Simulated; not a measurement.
# CdAg: single points about a listed cell

A set of self-consistent runs on CdAg under moves of single atoms, random distortions, further strains and shifts, swapped elements, distortions that keep the symmetry, other functionals, to map its energy surface near the listed cell.

Method: DFT PBEsol, scalar-relativistic, plane waves, PAW.

## Step 1: Starting point

The structure is orthorhombic, space group Amm2 (No. 38). The conventional cell has a = 4.760 Å, b = 2.951 Å, c = 5.400 Å, α = 90.00°, β = 90.00°, γ = 90.00°. Around Cd (site symmetry mm2) lie 6 Ag at 2.94 to 2.96 Å and 6 Cd at 2.95 to 3.08 Å. Around Ag (site symmetry mm2) lie 6 Cd at 2.94 to 2.96 Å and 6 Ag at 2.95 to 3.08 Å.

Structure file:

```xyz
2
Lattice="4.7595 0.0000 0.0000 0.0000 1.4754 2.7002 0.0000 -1.4754 2.7002" Properties=species:S:1:pos:R:3 pbc="T T T"
Cd    2.3798    0.0000    3.5673
Ag    0.0000    0.0000    1.8331
```

The structure comes from the Materials Project (structure only).

## Step 2: A change within the space group

What differs from the listed cell: strain xx, yy, zz, yz, xz, xy = +1.3, -0.2, +1.4, +0.0, +0.0, +0.0 %; atoms moved by 0.03 Å root mean square, at most 0.03 Å.

Contents of input.yaml:

```yaml
crystal:
  lattice:
    - [4.8213203183, 0.0, 0.0]
    - [0.0, 1.4729312501, 2.7371579047]
    - [0.0, -1.4729312501, 2.7371579047]
  atoms:
    - { symbol: Cd, position: [0.5, 0.6550033448, 0.6550033448] }
    - { symbol: Ag, position: [0.0, 0.3449966552, 0.3449966552] }
basis:
  ecutwfc: 420
kpoints:
  mp_grid: { grid: [10, 16, 16] }
hamiltonian:
  xc: pbesol
scf:
  occupations: { method: gaussian, width: 0.1 }
output:
  forces: true
  stress: true
  eigenvalues: true
  populations: true
```

The log of the run (excerpt; [...] marks lines left out):

```text
Warning: RAYON_NUM_THREADS=1 ignored (pool sized by the plan → 1); use --threads N
[...]
Pseudopotentials: kind: paw
Pseudopotential: Cd, paw, valence charge 20, recommended cutoff 420 eV (normal), Cd.paw
Pseudopotential: Ag, paw, valence charge 19, recommended cutoff 420 eV (normal), Ag.paw
Functional definition: PBEsol
[...]
Crystal: 2 atoms, lattice volume = 38.876 Å³
Basis set: ecut = 420 eV, 757 PW (Γ), exchange–correlation on 72×48×48 points (8 copies of the dense FFT grid, shifted against one another)
Bands: 24, of which v1, the nominal top of the filled ones, is band 20 counted from 1 (19 counted from 0)
Symmetry: 4 space group operations
Space group: Amm2 (ITA 38), of the structure as read, at distance tolerance 3.4e-5 Å
k-points: 438 of 2560 (time reversal used)
[...]
SCF iter   1: F=—  HF=-15706.373961 eV  |F-HF|=—  |Δ(HF+E_count)|=         —  Δρ=7.36e-3  dr2=1.81e-2  ethr=1.77e-3  ⟨swp⟩=5.4  Hψ=39771  notcnv=0
[...]
SCF iter   7: F=-15706.368928 eV  HF=-15706.368928 eV  |F-HF|=1.03e-8  |Δ(HF+E_count)|=   7.68e-8  Δρ=5.38e-6  dr2=1.46e-8  ethr=2.56e-10  ⟨swp⟩=5.6  Hψ=39140  notcnv=0
[...]
SCF converged after 7 iterations
Free energy (F): -15706.368928 eV
[...]
E sigma→0 (E₀):  -15706.366918 eV
Entropy (-TS):   -0.004019 eV (-2.009 meV/atom)
Fermi energy:    15.506046 eV
[...]
--- Forces (eV/Å), atoms counted from 1 ---
  atom   1  Cd     0.00000000     0.00000000     0.06484642
  atom   2  Ag     0.00000000     0.00000000    -0.06484983
[...]
--- Stress (GPa, compression-positive) ---
       -5.908391       0.000000       0.000000
        0.000000      -3.473687       0.000000
        0.000000       0.000000      -5.603061
  P = ⅓ Tr σ = -4.9950 GPa (-49.950 kbar)
--- Band table (eV; the first three rows and the last of 438) ---
  k-point 0: bands = ["-87.2301", "-76.5116", "-48.3023", "-48.2998", "-48.2857", "-40.0537", "-39.9562", "-39.9514", "6.0795", "6.3998", "6.7302", "7.0396", "7.0855", "7.1544", "10.0329", "10.7008", "11.1412", "11.5719", "11.6550", "14.1769", "16.8969", "27.7669", "30.3597", "30.7986"]
[...]
--- Löwdin populations: 2 sites ---
  site symbol       q [e]
     0     Cd     19.3423
     1     Ag     19.0414
  spilling = 0.015802 (of n_electrons = 39.000000)
```

Wall time 17 s (1 thread of an x86-64 CPU, shared host); peak memory 0.65 GiB.

By site:

```
atom  Löwdin electrons
 Cd1             19.34
 Ag2             19.04
```

The Löwdin counts miss 0.62 of the 39 electrons, which the atomic orbitals do not span, so they are no charges.

## Step 3: A change within a subgroup

The change: strain xx, yy, zz, yz, xz, xy = -3.0, +0.2, -1.1, +0.0, +0.0, +2.0 %; atoms moved by 0.25 Å root mean square, at most 0.25 Å.

Contents of input.yaml:

```yaml
crystal:
  lattice:
    - [4.6165648442, 0.0951908294, 0.0]
    - [0.0295079032, 1.4786557833, 2.6700304626]
    - [-0.0295079032, -1.4786557833, 2.6700304626]
  atoms:
    - { symbol: Cd, position: [0.5, 0.706850993, 0.706850993] }
    - { symbol: Ag, position: [0.0, 0.293149007, 0.293149007] }
basis:
  ecutwfc: 420
kpoints:
  mp_grid: { grid: [10, 16, 16] }
hamiltonian:
  xc: pbesol
scf:
  occupations: { method: gaussian, width: 0.1 }
output:
  forces: true
  stress: true
  eigenvalues: true
```

The log of the run (excerpt; [...] marks lines left out):

```text
Warning: RAYON_NUM_THREADS=1 ignored (pool sized by the plan → 1); use --threads N
[...]
[... 4 set-up lines as earlier in the session ...]
[...]
Crystal: 2 atoms, lattice volume = 36.438 Å³
Basis set: ecut = 420 eV, 705 PW (Γ), exchange–correlation on 64×48×48 points (8 copies of the dense FFT grid, shifted against one another)
Bands: 24, of which v1, the nominal top of the filled ones, is band 20 counted from 1 (19 counted from 0)
Symmetry: 2 space group operations
Space group: C2 (ITA 5), of the structure as read, at distance tolerance 3.3e-5 Å
k-points: 690 of 2560 (time reversal used)
[...]
SCF iter   1: F=—  HF=-15706.315037 eV  |F-HF|=—  |Δ(HF+E_count)|=         —  Δρ=7.80e-3  dr2=1.88e-2  ethr=1.77e-3  ⟨swp⟩=5.3  Hψ=62742  notcnv=0
[...]
SCF iter   7: F=-15706.309758 eV  HF=-15706.309758 eV  |F-HF|=8.13e-9  |Δ(HF+E_count)|=   9.46e-8  Δρ=5.38e-6  dr2=1.30e-8  ethr=2.56e-10  ⟨swp⟩=5.7  Hψ=65078  notcnv=0
[...]
SCF converged after 7 iterations
Free energy (F): -15706.309758 eV
[...]
E sigma→0 (E₀):  -15706.308047 eV
Entropy (-TS):   -0.003422 eV (-1.711 meV/atom)
Fermi energy:    16.839315 eV
[...]
--- Forces (eV/Å), atoms counted from 1 ---
  atom   1  Cd     0.00000000     0.00000000    -0.30501166
  atom   2  Ag     0.00000000     0.00000000     0.30502061
[...]
--- Stress (GPa, compression-positive) ---
        6.046287      -2.578814       0.000000
       -2.578814       3.884423       0.000000
        0.000000       0.000000      -3.007582
  P = ⅓ Tr σ = 2.3077 GPa (23.077 kbar)
--- Band table (eV; the first three rows and the last of 690) ---
  k-point 0: bands = ["-85.9807", "-75.3648", "-47.0517", "-47.0503", "-47.0394", "-38.9361", "-38.8065", "-38.7747", "7.2030", "7.6107", "7.8884", "7.9773", "8.2073", "8.3668", "11.1554", "11.9363", "12.2252", "12.7197", "12.8963", "15.5951", "19.0233", "30.1264", "30.4530", "30.9983"]
[...]
```

Wall time 19 s (1 thread of an x86-64 CPU, shared host); peak memory 0.84 GiB.

## Step 4: A random distortion, cell strained

What differs from the listed cell: strain xx, yy, zz, yz, xz, xy = +0.5, -4.2, -3.7, -2.5, +1.6, -0.8 %; atoms moved by 0.10 Å root mean square, at most 0.10 Å.

Contents of input.yaml:

```yaml
crystal:
  lattice:
    - [4.7856713527, -0.037647973, 0.0762478543]
    - [0.0315871312, 1.3463746106, 2.5638290191]
    - [0.0549278827, -1.4803054685, 2.6370086191]
  atoms:
    - { symbol: Cd, position: [0.5022943387, 0.6458537288, 0.638662435] }
    - { symbol: Ag, position: [-0.0022943387, 0.3541462712, 0.361337565] }
basis:
  ecutwfc: 420
kpoints:
  mp_grid: { grid: [8, 16, 14] }
hamiltonian:
  xc: pbesol
scf:
  occupations: { method: gaussian, width: 0.1 }
output:
  forces: true
  stress: true
  eigenvalues: true
  populations: true
```

The log of the run (excerpt; [...] marks lines left out):

```text
Warning: RAYON_NUM_THREADS=1 ignored (pool sized by the plan → 1); use --threads N
[...]
[... 4 set-up lines as earlier in the session ...]
[...]
Crystal: 2 atoms, lattice volume = 35.143 Å³
Basis set: ecut = 420 eV, 685 PW (Γ), exchange–correlation on 64×40×48 points (8 copies of the dense FFT grid, shifted against one another)
Bands: 24, of which v1, the nominal top of the filled ones, is band 20 counted from 1 (19 counted from 0)
Symmetry: 1 space group operations
Space group: P1 (ITA 1), of the structure as read, at distance tolerance 3.3e-5 Å
k-points: 900 of 1792 (time reversal used)
[...]
SCF iter   1: F=—  HF=-15706.362826 eV  |F-HF|=—  |Δ(HF+E_count)|=         —  Δρ=7.84e-3  dr2=1.82e-2  ethr=1.77e-3  ⟨swp⟩=5.3  Hψ=81591  notcnv=0
[...]
SCF iter   7: F=-15706.357488 eV  HF=-15706.357488 eV  |F-HF|=6.26e-9  |Δ(HF+E_count)|=   8.55e-8  Δρ=5.33e-6  dr2=1.14e-8  ethr=2.56e-10  ⟨swp⟩=5.7  Hψ=85685  notcnv=0
[...]
SCF converged after 7 iterations
Free energy (F): -15706.357488 eV
[...]
E sigma→0 (E₀):  -15706.356450 eV
Entropy (-TS):   -0.002077 eV (-1.038 meV/atom)
Fermi energy:    17.755089 eV
[...]
--- Forces (eV/Å), atoms counted from 1 ---
  atom   1  Cd    -0.21464171    -0.09280511     0.25107978
  atom   2  Ag     0.21464657     0.09279958    -0.25108104
[...]
--- Stress (GPa, compression-positive) ---
        2.124959       0.059998      -1.375201
        0.059998       5.956494       1.134589
       -1.375201       1.134589       3.818240
  P = ⅓ Tr σ = 3.9666 GPa (39.666 kbar)
--- Band table (eV; the first three rows and the last of 900) ---
[... band rows left out ...]
[...]
--- Löwdin populations: 2 sites ---
  site symbol       q [e]
     0     Cd     19.3122
     1     Ag     19.0249
  spilling = 0.016997 (of n_electrons = 39.000000)
```

Run time: 31 s. Hardware: 1 thread of an x86-64 CPU, shared host; peak memory 0.94 GiB.

By site:

```csv
atom,Löwdin electrons
Cd1,19.31
Ag2,19.02
```

The Löwdin counts miss 0.66 of the 39 electrons, which the atomic orbitals do not span, so they are no charges.

## Step 5: Functional and cell changed: LDA

What differs from the listed cell: strain xx, yy, zz, yz, xz, xy = -0.6, -0.6, -0.6, +0.0, +0.0, +0.0 %.

Contents of input.yaml:

```yaml
crystal:
  lattice:
    - [4.7316029616, 0.0, 0.0]
    - [0.0, 1.4667345904, 2.684368625]
    - [0.0, -1.4667345904, 2.684368625]
  atoms:
    - { symbol: Cd, position: [0.5, 0.66055845, 0.66055845] }
    - { symbol: Ag, position: [0.0, 0.33944155, 0.33944155] }
basis:
  ecutwfc: 420
kpoints:
  mp_grid: { grid: [10, 16, 16] }
hamiltonian:
  xc: lda
scf:
  occupations: { method: gaussian, width: 0.1 }
output:
  forces: true
  stress: true
  eigenvalues: true
  populations: true
```

The log of the run (excerpt; [...] marks lines left out):

```text
Warning: RAYON_NUM_THREADS=1 ignored (pool sized by the plan → 1); use --threads N
[...]
[... 3 set-up lines as earlier in the session ...]
Functional definition: SPW92
[...]
Crystal: 2 atoms, lattice volume = 37.259 Å³
Basis set: ecut = 420 eV, 727 PW (Γ)
Bands: 24, of which v1, the nominal top of the filled ones, is band 20 counted from 1 (19 counted from 0)
[... 1 set-up line as earlier in the session ...]
Space group: Amm2 (ITA 38), of the structure as read, at distance tolerance 3.3e-5 Å
k-points: 438 of 2560 (time reversal used)
[...]
SCF iter   1: F=—  HF=-15576.121548 eV  |F-HF|=—  |Δ(HF+E_count)|=         —  Δρ=1.17e-2  dr2=3.79e-2  ethr=1.77e-3  ⟨swp⟩=5.3  Hψ=39833  notcnv=0
[...]
SCF iter   7: F=-15576.110215 eV  HF=-15576.110215 eV  |F-HF|=1.19e-8  |Δ(HF+E_count)|=   1.60e-7  Δρ=6.81e-6  dr2=1.90e-8  ethr=2.56e-10  ⟨swp⟩=5.8  Hψ=42095  notcnv=0
[...]
SCF converged after 7 iterations
Free energy (F): -15576.110215 eV
[...]
E sigma→0 (E₀):  -15576.108118 eV
Entropy (-TS):   -0.004193 eV (-2.096 meV/atom)
Fermi energy:    16.153921 eV
[...]
--- Forces (eV/Å), atoms counted from 1 ---
  atom   1  Cd     0.00000000     0.00000000     0.02320262
  atom   2  Ag     0.00000000     0.00000000    -0.02319974
[...]
--- Stress (GPa, compression-positive) ---
       -6.708216       0.000000       0.000000
        0.000000      -4.555459       0.000000
        0.000000       0.000000      -6.530340
  P = ⅓ Tr σ = -5.9313 GPa (-59.313 kbar)
--- Band table (eV; the first three rows and the last of 438) ---
[... band rows left out ...]
[...]
--- Löwdin populations: 2 sites ---
  site symbol       q [e]
     0     Cd     19.3393
     1     Ag     19.0397
  spilling = 0.015923 (of n_electrons = 39.000000)
```

Run time: 16 s. Hardware: 1 thread of an x86-64 CPU, shared host; peak memory 0.65 GiB.

Site by site:

```csv
atom,Löwdin electrons
Cd1,19.34
Ag2,19.04
```

The Löwdin counts miss 0.62 of the 39 electrons, which the atomic orbitals do not span, so they are no charges.

## Step 6: A single atom displaced

What differs from the listed cell: atom 1 (Cd) moved by 0.15 Å.

Contents of input.yaml:

```yaml
crystal:
  lattice:
    - [4.75954147, 0.0, 0.0]
    - [0.0, 1.47539516, 2.70021891]
    - [0.0, -1.47539516, 2.70021891]
  atoms:
    - { symbol: Cd, position: [0.5315156409, 0.66055845, 0.66055845] }
    - { symbol: Ag, position: [0.0, 0.33944155, 0.33944155] }
basis:
  ecutwfc: 420
kpoints:
  mp_grid: { grid: [10, 16, 16] }
hamiltonian:
  xc: pbesol
scf:
  occupations: { method: gaussian, width: 0.1 }
output:
  forces: true
  stress: true
  eigenvalues: true
  populations: true
```

The log of the run (excerpt; [...] marks lines left out):

```text
Warning: RAYON_NUM_THREADS=1 ignored (pool sized by the plan → 1); use --threads N
[...]
[... 4 set-up lines as earlier in the session ...]
[...]
Crystal: 2 atoms, lattice volume = 37.923 Å³
Basis set: ecut = 420 eV, 735 PW (Γ), exchange–correlation on 64×48×48 points (8 copies of the dense FFT grid, shifted against one another)
Bands: 24, of which v1, the nominal top of the filled ones, is band 20 counted from 1 (19 counted from 0)
[... 1 set-up line as earlier in the session ...]
Space group: Cm (ITA 8), of the structure as read, at distance tolerance 3.4e-5 Å
k-points: 690 of 2560 (time reversal used)
[...]
SCF iter   1: F=—  HF=-15706.356995 eV  |F-HF|=—  |Δ(HF+E_count)|=         —  Δρ=7.67e-3  dr2=1.92e-2  ethr=1.77e-3  ⟨swp⟩=5.4  Hψ=62648  notcnv=0
[...]
SCF iter   7: F=-15706.351588 eV  HF=-15706.351588 eV  |F-HF|=8.89e-9  |Δ(HF+E_count)|=   8.37e-8  Δρ=5.55e-6  dr2=1.39e-8  ethr=2.56e-10  ⟨swp⟩=5.7  Hψ=64409  notcnv=0
[...]
SCF converged after 7 iterations
Free energy (F): -15706.351588 eV
[...]
E sigma→0 (E₀):  -15706.349469 eV
Entropy (-TS):   -0.004236 eV (-2.118 meV/atom)
Fermi energy:    16.013644 eV
[...]
--- Forces (eV/Å), atoms counted from 1 ---
  atom   1  Cd    -0.67868178     0.00000000     0.01840608
  atom   2  Ag     0.67869143     0.00000000    -0.01840678
[...]
--- Stress (GPa, compression-positive) ---
       -2.543303       0.000000       0.000087
        0.000000      -1.282964       0.000000
        0.000087       0.000000      -3.222938
  P = ⅓ Tr σ = -2.3497 GPa (-23.497 kbar)
--- Band table (eV; the first three rows and the last of 690) ---
[... band rows left out ...]
[...]
--- Löwdin populations: 2 sites ---
  site symbol       q [e]
     0     Cd     19.3336
     1     Ag     19.0405
  spilling = 0.016049 (of n_electrons = 39.000000)
```

Wall time 26 s (1 thread of an x86-64 CPU, shared host); peak memory 0.8 GiB.

Site by site:

| atom | Löwdin electrons |
| --- | --- |
| Cd1 | 19.33 |
| Ag2 | 19.04 |

The Löwdin counts miss 0.63 of the 39 electrons, which the atomic orbitals do not span, so they are no charges.

## Step 7: One element swapped, cell strained: Ag → Zr, first probe

The change: Zr takes all sites of Ag, and lengths are scaled by 1.062 as a first guess of the size; strain xx, yy, zz, yz, xz, xy = -3.8, -3.8, -3.8, +0.0, +0.0, +0.0 %.

Contents of input.yaml:

```yaml
crystal:
  lattice:
    - [4.8626426903, 0.0, 0.0]
    - [0.0, 1.5073551802, 2.7587110707]
    - [0.0, -1.5073551802, 2.7587110707]
  atoms:
    - { symbol: Cd, position: [0.5, 0.66055845, 0.66055845] }
    - { symbol: Zr, position: [0.0, 0.33944155, 0.33944155] }
basis:
  ecutwfc: 420
kpoints:
  mp_grid: { grid: [4, 6, 6] }
hamiltonian:
  xc: pbesol
scf:
  occupations: { method: gaussian, width: 0.1 }
output:
  forces: true
  stress: true
  eigenvalues: true
```

The log of the run (excerpt; [...] marks lines left out):

```text
[...]
SCF converged after 6 iterations
Free energy (F): -12312.637942 eV
[...]
E sigma→0 (E₀):  -12312.634228 eV
Entropy (-TS):   -0.007428 eV (-3.714 meV/atom)
Fermi energy:    15.759141 eV
[...]
--- Forces (eV/Å), atoms counted from 1 ---
  atom   1  Cd     0.00000000     0.00000000     0.02182130
  atom   2  Zr    -0.00000000     0.00000000    -0.02182471
[...]
--- Stress (GPa, compression-positive) ---
       12.645291       0.000000       0.000000
        0.000000       1.195748       0.000000
        0.000000       0.000000      -1.241835
  P = ⅓ Tr σ = 4.1997 GPa (41.997 kbar)
--- Band table (eV; the first three rows and the last of 39) ---
  k-point 0: bands = ["-86.8338", "-47.9021", "-47.8929", "-47.8837", "-32.6493", "-10.8808", "-10.2135", "-10.0925", "6.5636", "6.8773", "7.1174", "7.3831", "7.4708", "7.9491", "13.6885", "15.5103", "16.6815", "17.6528", "19.5131", "19.8172"]
[...]
```

It took 1.3 s on 1 thread of an x86-64 CPU, shared host; peak memory 0.39 GiB.

## Step 8: Substitution of an element, cell strained: Ag → Zr

Changes to input.yaml since step 7:

```diff
@@ -11,3 +11,3 @@
 kpoints:
-  mp_grid: { grid: [4, 6, 6] }
+  mp_grid: { grid: [10, 16, 16] }
 hamiltonian:
@@ -20 +20,2 @@
   eigenvalues: true
+  populations: true
```

The log of the run (excerpt; [...] marks lines left out):

```text
Warning: RAYON_NUM_THREADS=1 ignored (pool sized by the plan → 1); use --threads N
[...]
[... 2 set-up lines as earlier in the session ...]
Pseudopotential: Zr, paw, valence charge 12, recommended cutoff 420 eV (normal), Zr.paw
[... 1 set-up line as earlier in the session ...]
[...]
Crystal: 2 atoms, lattice volume = 40.441 Å³
Basis set: ecut = 420 eV, 785 PW (Γ), exchange–correlation on 72×48×48 points (8 copies of the dense FFT grid, shifted against one another)
Bands: 20, of which v1, the nominal top of the filled ones, is band 16 counted from 1 (15 counted from 0)
[... 2 set-up lines as earlier in the session ...]
k-points: 438 of 2560 (time reversal used)
[...]
SCF converged after 6 iterations
Free energy (F): -12312.658255 eV
[...]
E sigma→0 (E₀):  -12312.654118 eV
Entropy (-TS):   -0.008275 eV (-4.137 meV/atom)
Fermi energy:    15.784175 eV
[...]
--- Forces (eV/Å), atoms counted from 1 ---
  atom   1  Cd     0.00000000     0.00000000     0.00607309
  atom   2  Zr    -0.00000000     0.00000000    -0.00607513
[...]
--- Stress (GPa, compression-positive) ---
       13.522768       0.000000       0.000000
        0.000000       0.783810       0.000000
        0.000000       0.000000      -0.643933
  P = ⅓ Tr σ = 4.5542 GPa (45.542 kbar)
--- Band table (eV; the first three rows and the last of 438) ---
  k-point 0: bands = ["-86.7955", "-47.8634", "-47.8529", "-47.8467", "-32.7118", "-10.9182", "-10.2820", "-10.1667", "6.6012", "6.9180", "7.1575", "7.4208", "7.5101", "7.9636", "13.6441", "15.5181", "16.6141", "17.5879", "19.4795", "19.7782"]
[...]
--- Löwdin populations: 2 sites ---
  site symbol       q [e]
     0     Cd     19.0878
     1     Zr     12.4494
  spilling = 0.014462 (of n_electrons = 32.000000)
```

It took 15 s on 1 thread of an x86-64 CPU, shared host; peak memory 0.64 GiB.

By site:

```csv
atom,Löwdin electrons
Cd1,19.09
Zr2,12.45
```

The Löwdin counts miss 0.46 of the 32 electrons, which the atomic orbitals do not span, so they are no charges.

## Step 9: Results

```
step                                                case  energy (meV/atom)  pressure (GPa)  largest force (eV/Å)  gap on the mesh (eV)
                                listed cell, run earlier                  0            -3.4                  0.02                  0.00
   2                     a change within the space group              +16.3            -5.0                  0.06                  0.00
   3                          a change within a subgroup              +45.7             2.3                  0.31                  0.00
   4                  a random distortion, cell strained             +21.5*             4.0                  0.34                  0.00
   5                    functional and cell changed: LDA                n/a            -5.9                  0.02                  0.00
   6                             a single atom displaced              +25.0            -2.3                  0.68                  0.00
   8  substitution of an element, cell strained: Ag → Zr                n/a             4.6                  0.01                  0.00
```

Energies are counted from the listed cell, with the smearing taken to zero; a star marks another k mesh, which can shift energies by itself, so starred rows don't rank against the others. Other atoms or functionals have another zero of energy (n/a). A gap of 0.00 means none on the mesh at this level.

What this shows: The listed cell carries -3.4 GPa and forces up to 0.02 eV/Å at this level, so it is not this functional's equilibrium. The comparable points lie above the listed cell. The costliest is step 3, at 46 meV/atom. Among the distorted cells of the listed formula and level the largest force, 0.68 eV/Å, comes in step 6, shared by 2 atoms. The pressure is 4.0 GPa in the smallest cell and -5.0 GPa in the largest; between them shape and moved atoms count too. The distorted cells of the listed formula and level show no gap on the mesh.
